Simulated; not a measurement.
# In3Cu: the effect of functional

In3Cu:

```
CELL_PARAMETERS angstrom
4.51246 0.00000 0.00000
0.00000 4.51246 0.00000
0.00000 0.00000 4.51246
ATOMIC_POSITIONS crystal
In 0.50000 0.50000 0.00000
In 0.50000 0.00000 0.50000
In 0.00000 0.50000 0.50000
Cu 0.00000 0.00000 0.00000
```

The cell comes from a database or a generator and needn't be the stable form of this composition.

The cell isn't the ideal one: volume scaled by 1.02.

Alike in all runs:

```yaml
Program: an electronic-structure code
Task: single point
Potentials_or_basis: built-in PAW
k_mesh: 6 × 6 × 6
Occupations: fermi-dirac, width 0.05 eV
Spin: no spin polarisation
```

| functional | cutoff | pressure (GPa) |
| --- | --- | --- |
| LDA | 420 eV (not typed: the program's choice for these potentials) | ? |
| r2SCAN | 500 eV (not typed: the program's choice for these potentials) | -2.6 |
| PBE | 420 eV (not typed: the program's choice for these potentials) | -0.3 |

Problem. What does the run with functional LDA give?

Solution. Pressure -5.7 GPa.

Caveats: the PAW data sets come from PBE, with cores solved anew for the run's functional, which leaves a small shift of forces and pressure (some runs).

Wall times with 4 atoms in the input: LDA single point, 3.9 s; PBE single point, 5.3 s; r2SCAN single point, 13 s. They ran on 2 threads of Intel Xeon at 2.5 GHz (Skylake/Cascade Lake). This isn't a like-for-like benchmark. The hosts were shared, and the program was a development build.
